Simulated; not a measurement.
# GaN₂ (quartet): PBE, r2SCAN, PBE0, B3LYP, wB97X-V, wB97M-V over vertical spin and charge gaps, cc-pVTZ, part 2 of 3

Gaussian basis; cc-pVTZ, all electrons in the functionals. The steps go on from the part before.

**14. PBE0, charge 0, sextet**

in.yaml

```yaml
crystal:
  periodic: [false, false, false]
  atoms:
    - {symbol: N, position_ang: [0.000000, 0.000000, 1.806600]}
    - {symbol: Ga, position_ang: [0.000000, 0.000000, 0.000000]}
    - {symbol: N, position_ang: [0.000000, 0.000000, -1.806600]}
basis:
  gaussian: {orbitals: cc-pVTZ}
magnetization: {spin_polarized: true, initial_magnetization: 5}
hamiltonian: {xc: {name: PBE0}}
output: {orbitals: {seedname: orbitals}}
```

Command:

```
$ dft run in.yaml --threads 2 --pin off --events-out ev --progress --plain --max-ram 24576MiB --backend cuda --devices 0, --max-vram 18GiB
```

Standard output (excerpt; [...] marks lines left out):

```text
Functional definition: PBE0
  name "PBE0"
  cite "Adamo & Barone, J. Chem. Phys. 110, 6158 (1999) doi:10.1063/1.478522"
  cite "Perdew, Burke & Ernzerhof, Phys. Rev. Lett. 77, 3865 (1996) doi:10.1103/PhysRevLett.77.3865"
  parent pbe
[...]
756 factors; their error is unknown
[...]
mean field -55340.31768136 eV, -2033.7191637753 hartree, gradient 3.9e-5 eV, S^2 8.760035; 2 other end points of the search recorded, 0 dependent functions left out
reference -55340.31771135 eV, -2033.7191648774 hartree; 25, 20 occupied and 78, 83 virtual orbitals, 756 factors
Total energy: -55340.31771135 eV, -2033.7191648774 hartree
```

It took 6.5 s on 1 × H100 (card shared with other runs) with 2 threads of AMD EPYC 7R13, shared host; peak host memory 0.78 GiB.

From the report: ⟨S²⟩ of the determinant 8.760 (pure sextet: 8.75).

From charge 0, quartet: +58.0 kcal/mol.

The fields below are evaluated on a grid from the run's orbitals.

Frontier orbitals at PBE0/cc-pVTZ (alpha spin), with the share of their density that lies nearest to each atom:

```tsv
orbital	energy (eV)	lies on
HOMO	-4.16	Ga2 50 %; N1, N3 about 25 % each
LUMO	-1.46	Ga2 74 %; N1, N3 about 13 % each
```

ELF in a plane through or near 3 of the atoms.

Values, 10 rows by 14 columns:
```
0.00 0.00 0.00 0.00 0.00 0.01 0.08 0.11 0.03 0.00 0.00 0.00 0.00 0.00
0.00 0.00 0.00 0.02 0.02 0.03 0.24 0.35 0.07 0.02 0.02 0.01 0.00 0.00
0.00 0.00 0.09 0.18 0.09 0.07 0.35 0.45 0.13 0.06 0.14 0.15 0.03 0.00
0.00 0.04 0.50 0.70 0.56 0.37 0.20 0.18 0.26 0.47 0.65 0.65 0.29 0.00
0.00 0.15 0.81 0.93 0.54 0.81 0.39 0.64 0.34 0.73 0.75 0.90 0.61 0.01
0.00 0.19 0.85 0.95 0.28 0.87 0.63 0.37 0.31 0.51 0.46 0.93 0.67 0.01
0.00 0.09 0.70 0.86 0.73 0.64 0.18 0.28 0.33 0.71 0.81 0.82 0.48 0.00
0.00 0.01 0.26 0.43 0.27 0.15 0.31 0.34 0.18 0.19 0.37 0.38 0.12 0.00
0.00 0.00 0.04 0.10 0.05 0.05 0.32 0.44 0.11 0.04 0.08 0.08 0.01 0.00
0.00 0.00 0.00 0.00 0.01 0.02 0.16 0.23 0.05 0.01 0.00 0.00 0.00 0.00
```
The map spans 8.8 Å across and 5.2 Å up, centred on the molecule. Atoms in the plane (x, y in Å): N1 (1.8, 0.0), Ga2 (0.0, 0.0), N3 (-1.8, 0.0).

log10 of the density (e/Å³) in the same plane.

Ten even steps from '0' (-4.0) to '9' (1.9):
```
0000000111222222221110000000
0000011222222332222221100000
0001122222333333332222211000
0001223333334444333333221000
0012233334444444444333322100
0012334444445555444444332100
0123445555555555555555433210
0123455666666776666665543210
0124456777667887667776543210
0124556887768998677886544210
0124556887768998677886554210
0124456777667887667776543210
0123455666666776666665543210
0123445555555555555555433210
0012334444445555444444332100
0012233333444444443333322100
0001223333334444333333221000
0001122222333333332222211000
0000011222222332222221100000
0000000111222222221110000000
```
The map spans 8.8 Å across and 5.2 Å up, centred on the molecule. Atoms in the plane (x, y in Å): N1 (1.8, 0.0), Ga2 (0.0, 0.0), N3 (-1.8, 0.0).

On the surface of density 0.002 e/bohr³ the electrostatic potential runs from -1.14 V near N3 to 1.56 V near Ga2.

The spin density lies nearest to N1, N3 about 43 % each; Ga2 15 %.

**15. PBE0, charge 1, triplet**

Changes to in.yaml since step 14:

```diff
@@ -8,3 +8,4 @@
   gaussian: {orbitals: cc-pVTZ}
-magnetization: {spin_polarized: true, initial_magnetization: 5}
+total_charge: 1
+magnetization: {spin_polarized: true, initial_magnetization: 2}
 hamiltonian: {xc: {name: PBE0}}
```

Launched as before.

Standard output (excerpt; [...] marks lines left out):

```text
Functional definition: PBE0
  name "PBE0"
  cite "Adamo & Barone, J. Chem. Phys. 110, 6158 (1999) doi:10.1063/1.478522"
  cite "Perdew, Burke & Ernzerhof, Phys. Rev. Lett. 77, 3865 (1996) doi:10.1103/PhysRevLett.77.3865"
  parent pbe
[...]
756 factors; their error is unknown
[...]
mean field -55333.50365745 eV, -2033.4687530154 hartree, gradient 2.7e-5 eV, S^2 2.989840; 9 other end points of the search recorded, 0 dependent functions left out
reference -55333.50368336 eV, -2033.4687539674 hartree; 23, 21 occupied and 80, 82 virtual orbitals, 756 factors
Total energy: -55333.50368336 eV, -2033.4687539674 hartree
```

Wall time 6.5 s (1 × H100 (card shared with other runs) with 2 threads of AMD EPYC 7R13, shared host); peak host memory 0.79 GiB.

From the report: ⟨S²⟩ of the determinant 2.990 (pure triplet: 2.00). The determinant is far from a pure spin state, so its energy mixes those of several spin states (harmless only where they are near-degenerate, as at dissociation).

From charge 0, quartet: +215.1 kcal/mol.

**16. PBE0, charge 1, quintet**

Changes to in.yaml since step 15:

```diff
@@ -9,4 +9,4 @@
 total_charge: 1
-magnetization: {spin_polarized: true, initial_magnetization: 2}
+magnetization: {spin_polarized: true, initial_magnetization: 4}
 hamiltonian: {xc: {name: PBE0}}
-output: {orbitals: {seedname: orbitals}}
+output: {forces: true, orbitals: {seedname: orbitals}}
```

Same command.

Standard output (excerpt; [...] marks lines left out):

```text
Functional definition: PBE0
  name "PBE0"
  cite "Adamo & Barone, J. Chem. Phys. 110, 6158 (1999) doi:10.1063/1.478522"
  cite "Perdew, Burke & Ernzerhof, Phys. Rev. Lett. 77, 3865 (1996) doi:10.1103/PhysRevLett.77.3865"
  parent pbe
[...]
756 factors; their error is unknown
[...]
mean field -55333.97696355 eV, -2033.4861466938 hartree, gradient 1.9e-5 eV, S^2 6.008748; 1 other end points of the search recorded, 0 dependent functions left out
[...]
reference -55333.97699191 eV, -2033.4861477361 hartree; 24, 20 occupied and 79, 83 virtual orbitals, 756 factors
Total energy: -55333.97699191 eV, -2033.4861477361 hartree
Atom 0 at     0.000000     0.000000     1.806600 Å, force     0.000000    -0.000000     1.863359 eV/Å
Atom 1 at     0.000000     0.000000     0.000000 Å, force     0.000000    -0.000000    -0.000000 eV/Å
Atom 2 at     0.000000     0.000000    -1.806600 Å, force    -0.000000     0.000000    -1.863359 eV/Å
Dipole moment:     0.000000    -0.000000    -0.000000 e Å
```

Run time: 5 s. Hardware: 1 × H100 (card shared with other runs) with 2 threads of AMD EPYC 7R13, shared host; peak host memory 0.79 GiB.

From the report: ⟨S²⟩ of the determinant 6.009 (pure quintet: 6.00).

From charge 0, quartet: +204.2 kcal/mol.

The fields below are evaluated on a grid from the run's orbitals.

Frontier orbitals at PBE0/cc-pVTZ (alpha spin), with the share of their density that lies nearest to each atom:

```tsv
orbital	energy (eV)	lies on
HOMO	-16.22	N1, N3 about 43 % each; Ga2 15 %
LUMO	-8.57	Ga2 49 %; N1, N3 about 25 % each
```

ELF in a plane through or near 3 of the atoms.

Values, 10 rows by 14 columns:
```
0.00 0.00 0.00 0.00 0.00 0.00 0.00 0.00 0.00 0.00 0.00 0.00 0.00 0.00
0.00 0.00 0.00 0.01 0.01 0.01 0.03 0.03 0.02 0.01 0.02 0.01 0.00 0.00
0.00 0.00 0.04 0.16 0.10 0.08 0.15 0.14 0.12 0.08 0.15 0.11 0.01 0.00
0.00 0.01 0.38 0.69 0.60 0.46 0.17 0.14 0.37 0.51 0.69 0.60 0.14 0.00
0.00 0.05 0.74 0.92 0.57 0.81 0.39 0.64 0.40 0.71 0.77 0.88 0.42 0.00
0.00 0.06 0.79 0.94 0.27 0.86 0.62 0.37 0.36 0.46 0.44 0.91 0.49 0.00
0.00 0.03 0.60 0.85 0.77 0.68 0.18 0.29 0.42 0.72 0.84 0.79 0.29 0.00
0.00 0.00 0.16 0.41 0.30 0.22 0.20 0.17 0.24 0.23 0.39 0.32 0.05 0.00
0.00 0.00 0.02 0.08 0.05 0.05 0.10 0.11 0.07 0.04 0.08 0.05 0.00 0.00
0.00 0.00 0.00 0.00 0.00 0.00 0.00 0.00 0.00 0.00 0.00 0.00 0.00 0.00
```
The map spans 8.8 Å across and 5.2 Å up, centred on the molecule. Atoms in the plane (x, y in Å): N1 (1.8, 0.0), Ga2 (0.0, 0.0), N3 (-1.8, 0.0).

log10 of the density (e/Å³) in the same plane.

Ten even steps from ' ' (-4.0) to '@' (1.9):
```
                                                        
            ................................            
        ....::::::::::::::::::::::::::::::::....        
      ....::::----------------------------::::....      
      ..::::--------------====--------------::::..      
    ..::----================================----::..    
    ..::--==++++++++++++++++++++++++++++++++==--::..    
  ..::--==++++************##**************++++==--::    
  ..::--==++**######****##%%%%##****######**++==--::..  
  ..::--==++**%%%%####**%%@@@@%%**####%%%%**++==--::..  
  ..::--==++**%%%%####**%%@@@@%%**####%%%%**++==--::..  
  ..::--==++**######****##%%%%##****######**++==--::..  
  ..::--==++++************####************++++==--::    
    ..::--==++++++++++++++++++++++++++++++++==--::..    
    ..::----================================----::..    
      ..::::--------------------------------::::..      
      ..::::::----------------------------::::....      
        ....::::::::::::::::::::::::::::::::....        
            ................................            
                                                        
```
The map spans 8.8 Å across and 5.2 Å up, centred on the molecule. Atoms in the plane (x, y in Å): N1 (1.8, 0.0), Ga2 (0.0, 0.0), N3 (-1.8, 0.0).

On the surface of density 0.002 e/bohr³ the electrostatic potential runs from 3.73 V near N3 to 9.53 V near Ga2.

The spin density lies nearest to N1, N3 about 47 % each; Ga2 6 %.

**17. B3LYP, charge 0, quartet**

in.yaml

```yaml
crystal:
  periodic: [false, false, false]
  atoms:
    - {symbol: N, position_ang: [0.000000, 0.000000, 1.806600]}
    - {symbol: Ga, position_ang: [0.000000, 0.000000, 0.000000]}
    - {symbol: N, position_ang: [0.000000, 0.000000, -1.806600]}
basis:
  gaussian: {orbitals: cc-pVTZ}
magnetization: {spin_polarized: true, initial_magnetization: 3}
hamiltonian: {xc: {name: B3LYP}}
```

Launched as before.

Standard output (excerpt; [...] marks lines left out):

```text
Functional definition: B3LYP
  name "B3LYP"
  cite "Stephens, Devlin, Chabalowski & Frisch, J. Phys. Chem. 98, 11623 (1994) doi:10.1021/j100096a001"
  cite "Becke, Phys. Rev. A 38, 3098 (1988) doi:10.1103/PhysRevA.38.3098"
  cite "Lee, Yang & Parr, Phys. Rev. B 37, 785 (1988) doi:10.1103/PhysRevB.37.785"
  cite "Vosko, Wilk & Nusair, Can. J. Phys. 58, 1200 (1980) doi:10.1139/p80-159"
[...]
742 factors; their error is unknown
[...]
mean field -55354.58216401 eV, -2034.2433738438 hartree, gradient 1.0e-5 eV, S^2 3.839603; 4 other end points of the search recorded, 0 dependent functions left out
reference -55354.58236773 eV, -2034.2433813306 hartree; 24, 21 occupied and 79, 82 virtual orbitals, 742 factors
Total energy: -55354.58236773 eV, -2034.2433813306 hartree
```

Run time: 4.8 s. Hardware: 1 × H100 (card shared with other runs) with 2 threads of AMD EPYC 7R13, shared host; peak host memory 0.78 GiB.

From the report: ⟨S²⟩ of the determinant 3.840 (pure quartet: 3.75).

**18. B3LYP, charge 0, doublet**

Changes to in.yaml since step 17:

```diff
@@ -8,3 +8,3 @@
   gaussian: {orbitals: cc-pVTZ}
-magnetization: {spin_polarized: true, initial_magnetization: 3}
+magnetization: {spin_polarized: true, initial_magnetization: 1}
 hamiltonian: {xc: {name: B3LYP}}
```

Same command.

Standard output (excerpt; [...] marks lines left out):

```text
Functional definition: B3LYP
  name "B3LYP"
  cite "Stephens, Devlin, Chabalowski & Frisch, J. Phys. Chem. 98, 11623 (1994) doi:10.1021/j100096a001"
  cite "Becke, Phys. Rev. A 38, 3098 (1988) doi:10.1103/PhysRevA.38.3098"
  cite "Lee, Yang & Parr, Phys. Rev. B 37, 785 (1988) doi:10.1103/PhysRevB.37.785"
  cite "Vosko, Wilk & Nusair, Can. J. Phys. 58, 1200 (1980) doi:10.1139/p80-159"
[...]
742 factors; their error is unknown
[...]
mean field -55354.42105963 eV, -2034.2374533673 hartree, gradient 3.0e-5 eV, S^2 1.749723; 11 other end points of the search recorded, 0 dependent functions left out
reference -55354.42126296 eV, -2034.2374608393 hartree; 23, 22 occupied and 80, 81 virtual orbitals, 742 factors
Total energy: -55354.42126296 eV, -2034.2374608393 hartree
```

It took 4.7 s on 1 × H100 (card shared with other runs) with 2 threads of AMD EPYC 7R13, shared host; peak host memory 0.8 GiB.

From the report: ⟨S²⟩ of the determinant 1.750 (pure doublet: 0.75). The determinant is far from a pure spin state, so its energy mixes those of several spin states (harmless only where they are near-degenerate, as at dissociation).

From charge 0, quartet: +3.7 kcal/mol.

**19. B3LYP, charge 0, sextet**

Changes to in.yaml since step 18:

```diff
@@ -8,3 +8,3 @@
   gaussian: {orbitals: cc-pVTZ}
-magnetization: {spin_polarized: true, initial_magnetization: 1}
+magnetization: {spin_polarized: true, initial_magnetization: 5}
 hamiltonian: {xc: {name: B3LYP}}
```

The command is unchanged.

Standard output (excerpt; [...] marks lines left out):

```text
Functional definition: B3LYP
  name "B3LYP"
  cite "Stephens, Devlin, Chabalowski & Frisch, J. Phys. Chem. 98, 11623 (1994) doi:10.1021/j100096a001"
  cite "Becke, Phys. Rev. A 38, 3098 (1988) doi:10.1103/PhysRevA.38.3098"
  cite "Lee, Yang & Parr, Phys. Rev. B 37, 785 (1988) doi:10.1103/PhysRevB.37.785"
  cite "Vosko, Wilk & Nusair, Can. J. Phys. 58, 1200 (1980) doi:10.1139/p80-159"
[...]
742 factors; their error is unknown
[...]
mean field -55351.90305608 eV, -2034.1449184436 hartree, gradient 3.4e-5 eV, S^2 8.759453; 2 other end points of the search recorded, 0 dependent functions left out
reference -55351.90325880 eV, -2034.1449258934 hartree; 25, 20 occupied and 78, 83 virtual orbitals, 742 factors
Total energy: -55351.90325880 eV, -2034.1449258934 hartree
```

It took 3.9 s on 1 × H100 (card shared with other runs) with 2 threads of AMD EPYC 7R13, shared host; peak host memory 0.77 GiB.

From the report: ⟨S²⟩ of the determinant 8.759 (pure sextet: 8.75).

From charge 0, quartet: +61.8 kcal/mol.

**20. B3LYP, charge 1, triplet**

Changes to in.yaml since step 19:

```diff
@@ -8,3 +8,4 @@
   gaussian: {orbitals: cc-pVTZ}
-magnetization: {spin_polarized: true, initial_magnetization: 5}
+total_charge: 1
+magnetization: {spin_polarized: true, initial_magnetization: 2}
 hamiltonian: {xc: {name: B3LYP}}
```

The command is unchanged.

Standard output (excerpt; [...] marks lines left out):

```text
Functional definition: B3LYP
  name "B3LYP"
  cite "Stephens, Devlin, Chabalowski & Frisch, J. Phys. Chem. 98, 11623 (1994) doi:10.1021/j100096a001"
  cite "Becke, Phys. Rev. A 38, 3098 (1988) doi:10.1103/PhysRevA.38.3098"
  cite "Lee, Yang & Parr, Phys. Rev. B 37, 785 (1988) doi:10.1103/PhysRevB.37.785"
  cite "Vosko, Wilk & Nusair, Can. J. Phys. 58, 1200 (1980) doi:10.1139/p80-159"
[...]
742 factors; their error is unknown
[...]
mean field -55345.04375148 eV, -2033.8928436489 hartree, gradient 2.4e-5 eV, S^2 2.980301; 11 other end points of the search recorded, 0 dependent functions left out
reference -55345.04393840 eV, -2033.8928505182 hartree; 23, 21 occupied and 80, 82 virtual orbitals, 742 factors
Total energy: -55345.04393840 eV, -2033.8928505182 hartree
```

It took 7.5 s on 1 × H100 (card shared with other runs) with 2 threads of AMD EPYC 7R13, shared host; peak host memory 0.78 GiB.

From the report: ⟨S²⟩ of the determinant 2.980 (pure triplet: 2.00). The determinant is far from a pure spin state, so its energy mixes those of several spin states (harmless only where they are near-degenerate, as at dissociation).

From charge 0, quartet: +220.0 kcal/mol.

**21. B3LYP, charge 1, quintet**

Changes to in.yaml since step 20:

```diff
@@ -9,3 +9,3 @@
 total_charge: 1
-magnetization: {spin_polarized: true, initial_magnetization: 2}
+magnetization: {spin_polarized: true, initial_magnetization: 4}
 hamiltonian: {xc: {name: B3LYP}}
```

The command is unchanged.

Standard output (excerpt; [...] marks lines left out):

```text
Functional definition: B3LYP
  name "B3LYP"
  cite "Stephens, Devlin, Chabalowski & Frisch, J. Phys. Chem. 98, 11623 (1994) doi:10.1021/j100096a001"
  cite "Becke, Phys. Rev. A 38, 3098 (1988) doi:10.1103/PhysRevA.38.3098"
  cite "Lee, Yang & Parr, Phys. Rev. B 37, 785 (1988) doi:10.1103/PhysRevB.37.785"
  cite "Vosko, Wilk & Nusair, Can. J. Phys. 58, 1200 (1980) doi:10.1139/p80-159"
[...]
742 factors; their error is unknown
[...]
mean field -55345.46038745 eV, -2033.9081547382 hartree, gradient 1.3e-5 eV, S^2 6.008218; 1 other end points of the search recorded, 0 dependent functions left out
reference -55345.46057511 eV, -2033.9081616346 hartree; 24, 20 occupied and 79, 83 virtual orbitals, 742 factors
Total energy: -55345.46057511 eV, -2033.9081616346 hartree
```

Run time: 6.5 s. Hardware: 1 × H100 (card shared with other runs) with 2 threads of AMD EPYC 7R13, shared host; peak host memory 0.78 GiB.

From the report: ⟨S²⟩ of the determinant 6.008 (pure quintet: 6.00).

From charge 0, quartet: +210.4 kcal/mol.

**22. wB97X-V, charge 0, quartet**

Changes to in.yaml since step 21:

```diff
@@ -8,4 +8,3 @@
   gaussian: {orbitals: cc-pVTZ}
-total_charge: 1
-magnetization: {spin_polarized: true, initial_magnetization: 4}
-hamiltonian: {xc: {name: B3LYP}}
+magnetization: {spin_polarized: true, initial_magnetization: 3}
+hamiltonian: {xc: {name: wB97X-V}}
```

Launched as before.

Standard output (excerpt; [...] marks lines left out):

```text
Functional definition: wB97X-V
  name "wB97X-V"
  cite "Mardirossian & Head-Gordon, Phys. Chem. Chem. Phys. 16, 9904 (2014) doi:10.1039/C3CP54374A"
  cite "Becke, J. Chem. Phys. 107, 8554 (1997) doi:10.1063/1.475007"
  cite "Vydrov & Van Voorhis, J. Chem. Phys. 133, 244103 (2010) doi:10.1063/1.3521275"
[...]
      + integral(e_c_pw_opposite_spin*poly(b97_u_opposite, cos0, cos1)) + vv10(b, c)
742 factors; their error is unknown
136 factors; integrals over basis functions are off by at most 4.4e-5 eV
[...]
mean field -55346.85905643 eV, -2033.9595548754 hartree, gradient 4.1e-6 eV, S^2 3.901048; 3 other end points of the search recorded, 0 dependent functions left out
reference -55346.85905603 eV, -2033.9595548607 hartree; 24, 21 occupied and 79, 82 virtual orbitals, 742 factors
Total energy: -55346.85905603 eV, -2033.9595548607 hartree
```

Run time: 5.5 s. Hardware: 1 × H100 (card shared with other runs) with 2 threads of AMD EPYC 7R13, shared host; peak host memory 0.83 GiB.

From the report: ⟨S²⟩ of the determinant 3.901 (pure quartet: 3.75).

**23. wB97X-V, charge 0, doublet**

Changes to in.yaml since step 22:

```diff
@@ -8,3 +8,3 @@
   gaussian: {orbitals: cc-pVTZ}
-magnetization: {spin_polarized: true, initial_magnetization: 3}
+magnetization: {spin_polarized: true, initial_magnetization: 1}
 hamiltonian: {xc: {name: wB97X-V}}
```

Same command.

Standard output (excerpt; [...] marks lines left out):

```text
Functional definition: wB97X-V
  name "wB97X-V"
  cite "Mardirossian & Head-Gordon, Phys. Chem. Chem. Phys. 16, 9904 (2014) doi:10.1039/C3CP54374A"
  cite "Becke, J. Chem. Phys. 107, 8554 (1997) doi:10.1063/1.475007"
  cite "Vydrov & Van Voorhis, J. Chem. Phys. 133, 244103 (2010) doi:10.1063/1.3521275"
[...]
      + integral(e_c_pw_opposite_spin*poly(b97_u_opposite, cos0, cos1)) + vv10(b, c)
742 factors; their error is unknown
136 factors; integrals over basis functions are off by at most 4.4e-5 eV
[...]
mean field -55346.72318460 eV, -2033.9545616777 hartree, gradient 1.2e-5 eV, S^2 1.745508; 9 other end points of the search recorded, 0 dependent functions left out
reference -55346.72318333 eV, -2033.9545616311 hartree; 23, 22 occupied and 80, 81 virtual orbitals, 742 factors
Total energy: -55346.72318333 eV, -2033.9545616311 hartree
```

Run time: 10 s. Hardware: 1 × H100 (card shared with other runs) with 2 threads of AMD EPYC 7R13, shared host; peak host memory 0.85 GiB.

From the report: ⟨S²⟩ of the determinant 1.746 (pure doublet: 0.75). The determinant is far from a pure spin state, so its energy mixes those of several spin states (harmless only where they are near-degenerate, as at dissociation).

From charge 0, quartet: +3.1 kcal/mol.

[end of part 2 of 3]
